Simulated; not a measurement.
# MoP4: properties at the relaxed cell, part 3 of 4

The task, for MoP4: relax it again with other functionals.

DFT PBE, scalar-relativistic, plane waves, PAW. Steps at another level of theory say so in their titles or inputs.

### Step 4. Relaxing with PBE+D3(BJ)

Contents of input.yaml:

```yaml
crystal:
  lattice:
    - [2.6709038116, -5.6065527779, -0.0018704633]
    - [2.6709038116, 5.6065527779, -0.0018704633]
    - [-2.0664769181, 0.0, 5.4836221201]
  atoms:
    - { symbol: Mo, position: [0.9410749097, 0.0589250903, 0.25] }
    - { symbol: Mo, position: [0.0589250903, 0.9410749097, 0.75] }
    - { symbol: P, position: [0.1842205257, 0.373069453, 0.6827336258] }
    - { symbol: P, position: [0.626930547, 0.8157794743, 0.8172663742] }
    - { symbol: P, position: [0.8157794743, 0.626930547, 0.3172663742] }
    - { symbol: P, position: [0.373069453, 0.1842205257, 0.1827336258] }
    - { symbol: P, position: [0.0553465117, 0.4992476377, 0.1894062137] }
    - { symbol: P, position: [0.5007523623, 0.9446534883, 0.3105937863] }
    - { symbol: P, position: [0.9446534883, 0.5007523623, 0.8105937863] }
    - { symbol: P, position: [0.4992476377, 0.0553465117, 0.6894062137] }
basis:
  ecutwfc: 420
kpoints:
  mp_grid: { grid: [8, 8, 8] }
hamiltonian:
  xc: pbe
  dispersion: d3bj
scf:
  occupations: { method: gaussian, width: 0.1 }
output:
  forces: true
  stress: true
  eigenvalues: true
relax:
  adjacent_minimum: "off"
  f_tol: 0.005
  max_steps: 50
  cell: { stress_tol: 0.05 }
```

Launch:

```sh
> dft run input.yaml --threads 2 --pin off --max-ram 5120MiB --backend cpu --events-out ev --progress --plain --runs-dir out
```

Output:

```text
Warning: RAYON_NUM_THREADS=2 ignored (pool sized by the plan → 2); use --threads N
Engine: dft, aarch64-unknown-linux-gnu
Pseudopotentials: kind: paw
Pseudopotential: Mo, paw, valence charge 14, recommended cutoff 420 eV (normal), Mo.paw
Pseudopotential: P, paw, valence charge 5, recommended cutoff 420 eV (normal), P.paw
Functional definition: PBE
  parameter kappa = 0.804
  parameter beta = 0.06672455060314922
  exchange = pbe_x(kappa = kappa, mu = beta*pi^2/3)
  correlation = pbe_c(beta = beta)
Crystal: 10 atoms, lattice volume = 164.186 Å³
Basis set: ecut = 420 eV, 3225 PW (Γ), exchange–correlation on 90×90×80 points (8 copies of the dense FFT grid, shifted against one another)
Bands: 44, of which v1, the nominal top of the filled ones, is band 34 counted from 1 (33 counted from 0)
Symmetry: 4 space group operations
Space group: C2/c (ITA 15), of the structure as read, at distance tolerance 5.5e-5 Å
k-points: 150 of 512
Non-local potential: Mo, projectors of the file, l = 0: 3, l = 1: 2, l = 2: 2, l = 3: 1
Non-local potential: P, projectors of the file, l = 0: 2, l = 1: 2, l = 2: 2
PAW form: soft (Blöchl's): semilocal exchange-correlation on the pseudo side does not see the compensation charge
PAW one-centre angular grid: Mo, 590 points (default); XC on 64 Gauss nodes
PAW one-centre angular grid: P, 110 points (default); XC on 64 Gauss nodes
Initial density: superposition of atomic densities (neutral atoms: chi_scale 0, normalization atom), corrected by the library's trained network
Initial wavefunctions: pseudopotential atomic-orbital guess
Functional: x = pbe(κ = 0.804, μ = 0.2195149727645171), c = pbe(β = 0.06672455060314922)
SCF iter   1: F=—  HF=-15965.893382 eV  |F-HF|=—  |Δ(HF+E_count)|=         —  Δρ=7.34e-3  dr2=1.19e-1  ethr=1.77e-3  ⟨swp⟩=8.1  Hψ=33260  notcnv=0
preconditioner: auto → Kerker (q_TF=auto, 2.356 Å⁻¹)  [metal: Δε(μ)=0.044 eV  Ē_g=8.170 eV  σ=0.100 eV  W_gap=0.24  n_scr=36 (ndim 8)  ℏωp=20.9 eV  f_vac=0.000  D(μ)=0.81/eV (n_scr^D=0)]
SCF iter   2: F=—  HF=-15965.884168 eV  |F-HF|=—  |Δ(HF+E_count)|=   9.21e-3  Δρ=3.44e-3  dr2=2.07e-2  ethr=1.75e-4  ⟨swp⟩=1.2  Hψ=7845  notcnv=0  defer=13
SCF iter   3: F=—  HF=-15965.882945 eV  |F-HF|=—  |Δ(HF+E_count)|=   1.22e-3  Δρ=7.14e-4  dr2=1.05e-3  ethr=3.04e-5  ⟨swp⟩=2.2  Hψ=8253  notcnv=0  defer=13
SCF iter   4: F=—  HF=-15965.883017 eV  |F-HF|=—  |Δ(HF+E_count)|=   7.20e-5  Δρ=1.55e-4  dr2=8.36e-5  ethr=1.55e-6  ⟨swp⟩=2.3  Hψ=9613  notcnv=0  defer=13
SCF iter   5: F=—  HF=-15965.883008 eV  |F-HF|=—  |Δ(HF+E_count)|=   9.14e-6  Δρ=5.59e-5  dr2=1.46e-5  ethr=1.23e-7  ⟨swp⟩=2.5  Hψ=9857  notcnv=0  defer=13
SCF iter   6: F=—  HF=-15965.883009 eV  |F-HF|=—  |Δ(HF+E_count)|=   7.35e-7  Δρ=1.64e-5  dr2=8.09e-7  ethr=2.15e-8  ⟨swp⟩=2.0  Hψ=8952  notcnv=0  defer=13
SCF iter   7: F=-15965.883009 eV  HF=-15965.883009 eV  |F-HF|=9.62e-9  |Δ(HF+E_count)|=   1.58e-7  Δρ=3.75e-6  dr2=3.41e-8  ethr=1.47e-10  ⟨swp⟩=12.4  Hψ=34791  notcnv=0
SCF 1 converged in 7 iterations: F = -15965.883009 eV  dr2 = 3.41e-8
relax step   1: F+E_penalty+E_count = -15965.88300903 eV  Δ(F+E_penalty+E_count) = +0.000e0 eV  max|allowed force component| = 1.567e-2 eV/Å  Δτ_max = 0.0000 Å  P = -4.816 GPa  Ω = 164.186 Å³  (7 SCF iters, dr2 threshold 1.00e-7 eV, accepted)
Crystal: 10 atoms, lattice volume = 157.605 Å³
Basis set: ecut = 420 eV, 3065 PW (Γ), exchange–correlation on 90×90×80 points (8 copies of the dense FFT grid, shifted against one another)
Initial density: handed on by an earlier stage of this run
Initial wavefunctions: those handed on with the density
iter 1 solved again at ethr=7.00e-5 eV; its pass at ethr=3.10e-3 eV (dr2=4.76e-2 eV) is discarded
SCF iter   1: F=—  HF=-15965.968327 eV  |F-HF|=—  |Δ(HF+E_count)|=         —  Δρ=4.54e-3  dr2=4.71e-2  ethr=7.00e-5  ⟨swp⟩=1.1  Hψ=40081  notcnv=0
preconditioner: auto → Kerker (q_TF=auto, 2.372 Å⁻¹)  [metal: Δε(μ)=0.021 eV  Ē_g=8.373 eV  σ=0.100 eV  W_gap=0.12  n_scr=36 (ndim 8)  ℏωp=21.3 eV  f_vac=0.000  D(μ)=0.73/eV (n_scr^D=0)]
SCF iter   2: F=—  HF=-15965.962826 eV  |F-HF|=—  |Δ(HF+E_count)|=   5.50e-3  Δρ=2.57e-3  dr2=1.53e-2  ethr=6.93e-5  ⟨swp⟩=1.0  Hψ=6603  notcnv=0
SCF iter   3: F=—  HF=-15965.960144 eV  |F-HF|=—  |Δ(HF+E_count)|=   2.68e-3  Δρ=4.15e-4  dr2=4.83e-4  ethr=2.25e-5  ⟨swp⟩=2.9  Hψ=9905  notcnv=0
SCF iter   4: F=—  HF=-15965.960138 eV  |F-HF|=—  |Δ(HF+E_count)|=   6.52e-6  Δρ=1.35e-4  dr2=4.51e-5  ethr=7.10e-7  ⟨swp⟩=2.9  Hψ=10700  notcnv=0
SCF iter   5: F=—  HF=-15965.960151 eV  |F-HF|=—  |Δ(HF+E_count)|=   1.33e-5  Δρ=2.87e-5  dr2=2.28e-6  ethr=6.64e-8  ⟨swp⟩=2.0  Hψ=10030  notcnv=0
SCF iter   6: F=-15965.960152 eV  HF=-15965.960152 eV  |F-HF|=8.47e-8  |Δ(HF+E_count)|=   8.83e-7  Δρ=8.75e-6  dr2=3.08e-7  ethr=1.47e-9  ⟨swp⟩=8.6  Hψ=29139  notcnv=0
SCF 2 converged in 6 iterations: F = -15965.960152 eV  dr2 = 3.08e-7
relax step   2: F+E_penalty+E_count = -15965.96015203 eV  Δ(F+E_penalty+E_count) = -7.714e-2 eV  max|allowed force component| = 1.616e-1 eV/Å  Δτ_max = 0.0305 Å  P = +0.475 GPa  Ω = 157.605 Å³  energy of the carried Pulay correction = +1.255e-3 eV  (6 SCF iters, dr2 threshold 1.00e-6 eV, accepted)
Crystal: 10 atoms, lattice volume = 158.545 Å³
Basis set: ecut = 420 eV, 3093 PW (Γ), exchange–correlation on 90×90×80 points (8 copies of the dense FFT grid, shifted against one another)
iter 1 solved again at ethr=1.13e-5 eV; its pass at ethr=3.10e-3 eV (dr2=7.66e-3 eV) is discarded
SCF iter   1: F=—  HF=-15965.974336 eV  |F-HF|=—  |Δ(HF+E_count)|=         —  Δρ=1.61e-3  dr2=7.50e-3  ethr=1.13e-5  ⟨swp⟩=2.1  Hψ=37120  notcnv=0
preconditioner: auto → Kerker (q_TF=auto, 2.369 Å⁻¹)  [metal: Δε(μ)=0.012 eV  Ē_g=8.364 eV  σ=0.100 eV  W_gap=0.07  n_scr=36 (ndim 8)  ℏωp=21.3 eV  f_vac=0.000  D(μ)=0.81/eV (n_scr^D=0)]
SCF iter   2: F=—  HF=-15965.973459 eV  |F-HF|=—  |Δ(HF+E_count)|=   8.76e-4  Δρ=8.71e-4  dr2=2.18e-3  ethr=1.10e-5  ⟨swp⟩=1.0  Hψ=6609  notcnv=0
SCF iter   3: F=—  HF=-15965.973077 eV  |F-HF|=—  |Δ(HF+E_count)|=   3.82e-4  Δρ=1.34e-4  dr2=5.08e-5  ethr=3.20e-6  ⟨swp⟩=2.4  Hψ=9140  notcnv=0
SCF iter   4: F=—  HF=-15965.973056 eV  |F-HF|=—  |Δ(HF+E_count)|=   2.12e-5  Δρ=4.19e-5  dr2=4.82e-6  ethr=7.47e-8  ⟨swp⟩=2.6  Hψ=10771  notcnv=0
iter 5 did not close the SCF: its close was put off for the readings that it lacked (scf_convergence_deferred on its scf_iter line)
SCF iter   5: F=-15965.973056 eV  HF=-15965.973056 eV  |F-HF|=1.15e-8  |Δ(HF+E_count)|=   7.62e-7  Δρ=9.76e-6  dr2=3.08e-7  ethr=7.09e-9  ⟨swp⟩=2.3  Hψ=9909  notcnv=0
SCF iter   6: F=-15965.973056 eV  HF=-15965.973056 eV  |F-HF|=7.17e-9  |Δ(HF+E_count)|=   9.78e-8  Δρ=2.67e-6  dr2=2.66e-8  ethr=4.52e-10  ⟨swp⟩=5.2  Hψ=27825  notcnv=0
SCF 3 converged in 6 iterations: F = -15965.973056 eV  dr2 = 2.66e-8
relax step   3: F+E_penalty+E_count = -15965.97305648 eV  Δ(F+E_penalty+E_count) = -1.290e-2 eV  max|allowed force component| = 7.374e-2 eV/Å  Δτ_max = 0.0112 Å  P = -0.141 GPa  Ω = 158.545 Å³  energy of the carried Pulay correction = +1.072e-3 eV  (6 SCF iters, dr2 threshold 1.00e-6 eV, accepted)
Crystal: 10 atoms, lattice volume = 158.458 Å³
Basis set: ecut = 420 eV, 3089 PW (Γ), exchange–correlation on 90×90×80 points (8 copies of the dense FFT grid, shifted against one another)
iter 1 solved again at ethr=4.12e-7 eV; its pass at ethr=3.10e-3 eV (dr2=2.80e-4 eV) is discarded
SCF iter   1: F=—  HF=-15965.974075 eV  |F-HF|=—  |Δ(HF+E_count)|=         —  Δρ=3.93e-4  dr2=2.78e-4  ethr=4.12e-7  ⟨swp⟩=3.0  Hψ=31979  notcnv=0
preconditioner: auto → Kerker (q_TF=auto, 2.370 Å⁻¹)  [metal: Δε(μ)=0.010 eV  Ē_g=8.367 eV  σ=0.100 eV  W_gap=0.06  n_scr=36 (ndim 8)  ℏωp=21.3 eV  f_vac=0.000  D(μ)=0.82/eV (n_scr^D=0)]
SCF iter   2: F=—  HF=-15965.974038 eV  |F-HF|=—  |Δ(HF+E_count)|=   3.77e-5  Δρ=2.13e-4  dr2=7.04e-5  ethr=4.09e-7  ⟨swp⟩=1.2  Hψ=6635  notcnv=0
SCF iter   3: F=—  HF=-15965.974024 eV  |F-HF|=—  |Δ(HF+E_count)|=   1.36e-5  Δρ=3.54e-5  dr2=3.46e-6  ethr=1.03e-7  ⟨swp⟩=2.7  Hψ=9628  notcnv=0
iter 4 did not close the SCF: its close was put off for the readings that it lacked (scf_convergence_deferred on its scf_iter line)
SCF iter   4: F=-15965.974023 eV  HF=-15965.974023 eV  |F-HF|=6.17e-8  |Δ(HF+E_count)|=   4.70e-7  Δρ=9.02e-6  dr2=2.07e-7  ethr=5.08e-9  ⟨swp⟩=2.6  Hψ=9482  notcnv=0
iter 5 did not close the SCF: its close was put off for the readings that it lacked (scf_convergence_deferred on its scf_iter line)
SCF iter   5: F=-15965.974023 eV  HF=-15965.974023 eV  |F-HF|=2.34e-9  |Δ(HF+E_count)|=   1.87e-9  Δρ=2.20e-6  dr2=1.54e-8  ethr=3.04e-10  ⟨swp⟩=2.4  Hψ=9801  notcnv=0
SCF iter   6: F=-15965.974023 eV  HF=-15965.974023 eV  |F-HF|=1.09e-10  |Δ(HF+E_count)|=   2.11e-9  Δρ=6.87e-7  dr2=1.56e-9  ethr=2.27e-11  ⟨swp⟩=4.2  Hψ=25281  notcnv=0
SCF 4 converged in 6 iterations: F = -15965.974023 eV  dr2 = 1.56e-9
relax step   4: F+E_penalty+E_count = -15965.97402350 eV  Δ(F+E_penalty+E_count) = -9.670e-4 eV  max|allowed force component| = 1.619e-2 eV/Å  Δτ_max = 0.0027 Å  P = -0.069 GPa  Ω = 158.458 Å³  energy of the carried Pulay correction = +1.089e-3 eV  (6 SCF iters, dr2 threshold 3.40e-7 eV, accepted)
Crystal: 10 atoms, lattice volume = 158.373 Å³
iter 1 solved again at ethr=2.58e-8 eV; its pass at ethr=3.10e-3 eV (dr2=1.75e-5 eV) is discarded
SCF iter   1: F=—  HF=-15965.974104 eV  |F-HF|=—  |Δ(HF+E_count)|=         —  Δρ=8.81e-5  dr2=1.82e-5  ethr=2.58e-8  ⟨swp⟩=3.0  Hψ=32067  notcnv=0
preconditioner: auto → Kerker (q_TF=auto, 2.370 Å⁻¹)  [metal: Δε(μ)=0.009 eV  Ē_g=8.370 eV  σ=0.100 eV  W_gap=0.05  n_scr=36 (ndim 8)  ℏωp=21.3 eV  f_vac=0.000  D(μ)=0.82/eV (n_scr^D=0)]
SCF iter   2: F=—  HF=-15965.974097 eV  |F-HF|=—  |Δ(HF+E_count)|=   6.30e-6  Δρ=4.88e-5  dr2=4.76e-6  ethr=2.58e-8  ⟨swp⟩=1.0  Hψ=6604  notcnv=0
SCF iter   3: F=—  HF=-15965.974097 eV  |F-HF|=—  |Δ(HF+E_count)|=   9.16e-7  Δρ=7.74e-6  dr2=1.32e-7  ethr=6.99e-9  ⟨swp⟩=2.3  Hψ=9199  notcnv=0
iter 4 did not close the SCF: its close was put off for the readings that it lacked (scf_convergence_deferred on its scf_iter line)
SCF iter   4: F=-15965.974097 eV  HF=-15965.974097 eV  |F-HF|=9.57e-10  |Δ(HF+E_count)|=   1.30e-8  Δρ=2.10e-6  dr2=9.86e-9  ethr=1.95e-10  ⟨swp⟩=2.1  Hψ=9270  notcnv=0
iter 5 did not close the SCF: its close was put off for the readings that it lacked (scf_convergence_deferred on its scf_iter line)
SCF iter   5: F=-15965.974097 eV  HF=-15965.974097 eV  |F-HF|=2.76e-10  |Δ(HF+E_count)|=   2.87e-9  Δρ=5.87e-7  dr2=1.06e-9  ethr=1.45e-11  ⟨swp⟩=2.0  Hψ=10211  notcnv=0
SCF iter   6: F=-15965.974097 eV  HF=-15965.974097 eV  |F-HF|=1.82e-12  |Δ(HF+E_count)|=  2.11e-10  Δρ=1.48e-7  dr2=6.68e-11  ethr=1.55e-12  ⟨swp⟩=3.8  Hψ=23596  notcnv=0
SCF 5 converged in 6 iterations: F = -15965.974097 eV  dr2 = 6.68e-11
relax step   5: F+E_penalty+E_count = -15965.97409652 eV  Δ(F+E_penalty+E_count) = -7.302e-5 eV  max|allowed force component| = 1.528e-3 eV/Å  Δτ_max = 0.0007 Å  P = +0.007 GPa  Ω = 158.373 Å³  energy of the carried Pulay correction = +1.106e-3 eV  (6 SCF iters, dr2 threshold 3.11e-8 eV, accepted)
Initial wavefunctions: pseudopotential atomic-orbital guess (no wavefunctions were taken with the density)
iter 1 solved again at ethr=1.68e-6 eV; its pass at ethr=3.10e-3 eV (dr2=1.14e-3 eV) is discarded
SCF iter   1: F=—  HF=-15965.973158 eV  |F-HF|=—  |Δ(HF+E_count)|=         —  Δρ=4.55e-5  dr2=4.23e-7  ethr=1.68e-6  ⟨swp⟩=3.0  Hψ=49062  notcnv=0
eigensolver tolerance schedule: the retry pair's looser diagonalisation over-reported the residual by 2694.65 of it (diagonalisation noise at an unbounded share of the residual, at the tolerance the schedule requests for it); recorded, not acted on — ethr = c·dr2/N_el stays at c = 1.0e-1
preconditioner: auto → Kerker (q_TF=auto, 2.370 Å⁻¹)  [metal: Δε(μ)=0.009 eV  Ē_g=8.370 eV  σ=0.100 eV  W_gap=0.05  n_scr=36 (ndim 8)  ℏωp=21.3 eV  f_vac=0.000  D(μ)=0.81/eV (n_scr^D=0)]
SCF iter   2: F=—  HF=-15965.973140 eV  |F-HF|=—  |Δ(HF+E_count)|=   1.89e-5  Δρ=2.39e-5  dr2=1.12e-7  ethr=6.22e-10  ⟨swp⟩=3.0  Hψ=15098  notcnv=0
SCF iter   3: F=—  HF=-15965.973140 eV  |F-HF|=—  |Δ(HF+E_count)|=   2.55e-7  Δρ=1.09e-6  dr2=5.91e-10  ethr=1.65e-10  ⟨swp⟩=2.0  Hψ=11870  notcnv=0
SCF iter   4: F=—  HF=-15965.973140 eV  |F-HF|=—  |Δ(HF+E_count)|=  3.67e-10  Δρ=2.22e-7  dr2=1.05e-10  ethr=1.00e-12  ⟨swp⟩=2.9  Hψ=11763  notcnv=0
iter 5 did not close the SCF: its close was put off for the readings that it lacked (scf_convergence_deferred on its scf_iter line)
SCF iter   5: F=-15965.973140 eV  HF=-15965.973140 eV  |F-HF|=3.64e-12  |Δ(HF+E_count)|=  1.82e-12  Δρ=5.92e-8  dr2=4.02e-12  ethr=1.00e-12  ⟨swp⟩=1.3  Hψ=6646  notcnv=0
iter 6 did not close the SCF: its close was put off for the readings that it lacked (scf_convergence_deferred on its scf_iter line)
SCF iter   6: F=-15965.973140 eV  HF=-15965.973140 eV  |F-HF|=1.82e-12  |Δ(HF+E_count)|=  5.46e-12  Δρ=8.55e-9  dr2=1.45e-13  ethr=1.00e-12  ⟨swp⟩=1.2  Hψ=6649  notcnv=0
iter 7 did not close the SCF: its close was put off for the readings that it lacked (scf_convergence_deferred on its scf_iter line)
SCF iter   7: F=-15965.973140 eV  HF=-15965.973140 eV  |F-HF|=1.82e-12  |Δ(HF+E_count)|=  1.82e-12  Δρ=2.30e-9  dr2=2.37e-14  ethr=1.00e-12  ⟨swp⟩=1.2  Hψ=6640  notcnv=0
iter 8 did not close the SCF: its close was put off for the readings that it lacked (scf_convergence_deferred on its scf_iter line)
SCF iter   8: F=-15965.973140 eV  HF=-15965.973140 eV  |F-HF|=3.64e-12  |Δ(HF+E_count)|=  3.64e-12  Δρ=8.89e-10  dr2=2.93e-15  ethr=1.00e-12  ⟨swp⟩=1.2  Hψ=6637  notcnv=0
SCF iter   9: F=-15965.973140 eV  HF=-15965.973140 eV  |F-HF|=0.00e0  |Δ(HF+E_count)|=    0.00e0  Δρ=2.65e-10  dr2=2.42e-16  ethr=1.00e-12  ⟨swp⟩=3.7  Hψ=18833  notcnv=0
SCF 6 converged in 9 iterations: F = -15965.973140 eV  dr2 = 2.42e-16
relax step   6: F+E_penalty+E_count = -15965.97313980 eV  Δ(F+E_penalty+E_count) = +9.567e-4 eV  max|allowed force component| = 1.536e-3 eV/Å  Δτ_max = 0.0000 Å  P = -0.000 GPa  Ω = 158.373 Å³  stress off target by 1.11e-2 GPa  SCF on the basis re-selected at this cell (its energy is not comparable with the rows above)  (9 SCF iters)
basis re-selected at this cell: Δ(F+E_penalty+E_count) = +9.567e-4 eV, ΔP = -0.007 GPa vs the last step (what re-selecting the basis moved, of the pressure what is left beyond the Pulay correction that the steps carried, after the strain that the cell walked since its last selection, with what the two solves' SCF thresholds leave and, on support functions, any second-order correction that the steps lacked; it is no measure of the basis error at this ecutwfc). This SCF's stress stands 1.11e-2 GPa from its target on what of the cell is left free (relax.cell.stress_tol is 5.00e-2 GPa) and its largest allowed force component is 1.54e-3 eV/Å (relax.f_tol is 5.00e-3 eV/Å): within both
SCF converged after 9 iterations
Free energy (F): -15965.973140 eV
Harris-Foulkes:  -15965.973140 eV  (|F-HF|=0.00e0)
Internal energy: -15965.969067 eV  (E = F + TS)
E sigma→0 (E₀):  -15965.971103 eV
Entropy (-TS):   -0.004073 eV (-0.407 meV/atom)
Fermi energy:    12.243794 eV
--- Per-component energies (eV) ---
  E_band       = -164.477146
  E_kinetic    = 1467.502618
  E_local      = -3224.795255  (includes V_loc(G=0)·N_el)
  E_nonlocal   = 554.700008
  E_hartree    = 1172.013596
  E_xc         = -868.355583
  E_vxc        = -957.054038  (∫ρ·V_xc dr)
  E_paw        = -10957.851275  (= ΣΔE_a)
  E_vpaw       = -348.857785  (= ΣTr[D̂ρ^β])
  E_aug_tail   = 0.000114  (compensation charges beyond the density's cutoff)
  E_ewald      = -4104.217455
  E_disp       = -4.965834  (pairwise vdW)
  E_smearing   = -0.004073  (= −TS)
  E_closure    = 0.000000  (closes the sum)
  Σ components = -15965.973140   (vs F -15965.973140, Δ=0.00e0)
--- Forces (eV/Å), atoms counted from 1 ---
  atom   1  Mo    -0.00000000     0.00119836     0.00000000
  atom   2  Mo     0.00000000    -0.00119836    -0.00000000
  atom   3  P     -0.00084181    -0.00057797     0.00138833
  atom   4  P      0.00084181    -0.00057797    -0.00138833
  atom   5  P      0.00084181     0.00057797    -0.00138833
  atom   6  P     -0.00084181     0.00057797     0.00138833
  atom   7  P     -0.00153602    -0.00075892     0.00113705
  atom   8  P      0.00153602    -0.00075892    -0.00113705
  atom   9  P      0.00153602     0.00075892    -0.00113705
  atom  10  P     -0.00153602     0.00075892     0.00113705
  max |Σ_I F_I| component: 2.78e-17 eV/Å
--- Stress (GPa, compression-positive) ---
        0.003920       0.000000       0.006721
        0.000000      -0.009126      -0.000000
        0.006721      -0.000000       0.004791
  P = ⅓ Tr σ = -0.0001 GPa (-0.001 kbar)
--- Band table (eV; the first three rows and the last of 150) ---
  k-point 0: bands = ["-48.6687", "-48.6472", "-23.0718", "-22.8574", "-22.8556", "-22.8364", "-22.7549", "-22.7358", "-4.0439", "-1.5084", "-0.1619", "0.1931", "0.8816", "1.4618", "2.6684", "4.6913", "4.8130", "5.3540", "5.3676", "5.8807", "6.4988", "6.9921", "7.2469", "7.3261", "7.8885", "8.2886", "8.5272", "8.6750", "8.9235", "9.6027", "11.1332", "11.5553", "11.6063", "11.9670", "12.5480", "12.7133", "13.4425", "14.5325", "14.6703", "14.6994", "14.8617", "15.7857", "15.8460", "15.9171"]
  k-point 1: bands = ["-48.6679", "-48.6481", "-23.0655", "-22.8816", "-22.8382", "-22.8349", "-22.7549", "-22.7370", "-3.9796", "-1.6805", "-0.1619", "0.1727", "0.9539", "1.4596", "2.7983", "4.5461", "4.8394", "5.4186", "5.4311", "5.9867", "6.5093", "6.7417", "7.2209", "7.5766", "7.8808", "8.2066", "8.3998", "8.5220", "9.3945", "9.5530", "10.8292", "11.1823", "11.6500", "12.3351", "12.5215", "12.9317", "13.6166", "14.2133", "14.5665", "14.7165", "14.8223", "15.5694", "15.6286", "16.0669"]
  k-point 2: bands = ["-48.6655", "-48.6504", "-23.0474", "-22.9129", "-22.8308", "-22.8265", "-22.7545", "-22.7404", "-3.7894", "-2.0969", "-0.1351", "0.1203", "1.0698", "1.4389", "3.1769", "4.3373", "4.8797", "5.2925", "5.4861", "6.2718", "6.6552", "6.7488", "7.1996", "7.5363", "7.7446", "7.9596", "8.2818", "8.8497", "9.6201", "9.7801", "10.3004", "10.5875", "11.7230", "12.3227", "12.8873", "13.2070", "13.6120", "14.1800", "14.3329", "14.5569", "14.9400", "15.3572", "15.7903", "15.8242"]
  k-point 149: bands = ["-48.6580", "-48.6580", "-22.9858", "-22.9858", "-22.8214", "-22.8214", "-22.7498", "-22.7498", "-2.8543", "-2.8543", "-0.3577", "-0.3577", "1.0917", "1.0917", "3.7168", "3.7168", "4.9332", "4.9332", "6.3212", "6.3212", "7.1760", "7.1760", "7.2991", "7.2991", "8.8306", "8.8306", "9.3353", "9.3353", "9.6490", "9.6490", "9.8220", "9.8220", "10.5872", "10.5872", "13.5193", "13.5193", "13.5946", "13.5946", "14.0666", "14.0666", "14.8590", "14.8590", "15.3278", "15.3278"]
--- Relaxed structure (5 steps of the walk, 5 accepted, 1 SCFs on fresh bases) ---
  F+E_penalty+E_count = -15965.97313980 eV   max|allowed force component| = 1.536e-3 eV/Å   (the final SCF, on the basis selected at the relaxed cell)
  cell:  # Å, volume = 158.3735 Å³
    - [2.643660871073839, -5.5465158653941256, 0.005696179811732394]
    - [2.643660871073839, 5.5465158653941256, 0.005696179811732425]
    - [-2.0299253640561603, 1.6243756950498458e-17, 5.396031892968982]
  atoms:
    - { symbol: Mo, position: [0.9420186112038949, 0.05798138879610511, 0.25] }
    - { symbol: Mo, position: [0.057981388796105066, 0.9420186112038949, 0.75] }
    - { symbol: P, position: [0.18391927494780835, 0.3753249914536862, 0.682605022430816] }
    - { symbol: P, position: [0.624675008546314, 0.8160807250521918, 0.8173949775691842] }
    - { symbol: P, position: [0.8160807250521915, 0.6246750085463137, 0.31739497756918406] }
    - { symbol: P, position: [0.3753249914536862, 0.18391927494780835, 0.1826050224308159] }
    - { symbol: P, position: [0.05721607519291791, 0.49789705519912736, 0.19011785552444121] }
    - { symbol: P, position: [0.5021029448008727, 0.942783924807082, 0.30988214447555884] }
    - { symbol: P, position: [0.9427839248070821, 0.5021029448008728, 0.8098821444755591] }
    - { symbol: P, position: [0.4978970551991273, 0.057216075192917826, 0.6901178555244412] }
```

Run time: 3.4 min. Hardware: 2 threads of Arm Neoverse V2, shared host; peak memory 1.1 GiB.

The steps of the relaxation:

```csv
step,energy from step 1 (eV/cell),largest force component (eV/Å),pressure (GPa),volume (Å³)
1,0.0000,0.0157,-4.82,164.19
2,-0.0771,0.1616,0.47,157.60
3,-0.0900,0.0737,-0.14,158.54
4,-0.0910,0.0162,-0.07,158.46
5,-0.0911,0.0015,0.01,158.37
6,-0.0901,0.0015,0.00,158.37
```

Step 1 is the start. Step 6 repeats the geometry before it on a plane-wave basis chosen anew for that cell, so its energy need not be comparable with the rows above.

Lengths and angles in the start's conventional setting:

|  | before | after | change |
| --- | --- | --- | --- |
| a (Å) | 5.342 | 5.287 | -1.0 % |
| b (Å) | 11.213 | 11.093 | -1.1 % |
| c (Å) | 5.860 | 5.765 | -1.6 % |
| β (°) | 110.69 | 110.49 | -0.2 % |
| volume (Å³/atom) | 16.42 | 15.84 | -3.5 % |
| shortest distance (Å) | 2.213 | 2.183 | -1.3 % |
| space group (0.01 Å) | C2/c | C2/c | same |

Forces and stress were held to the start's 4 operations: a distortion of lower symmetry was not tested.

(Part 3 of 4 ends here.)
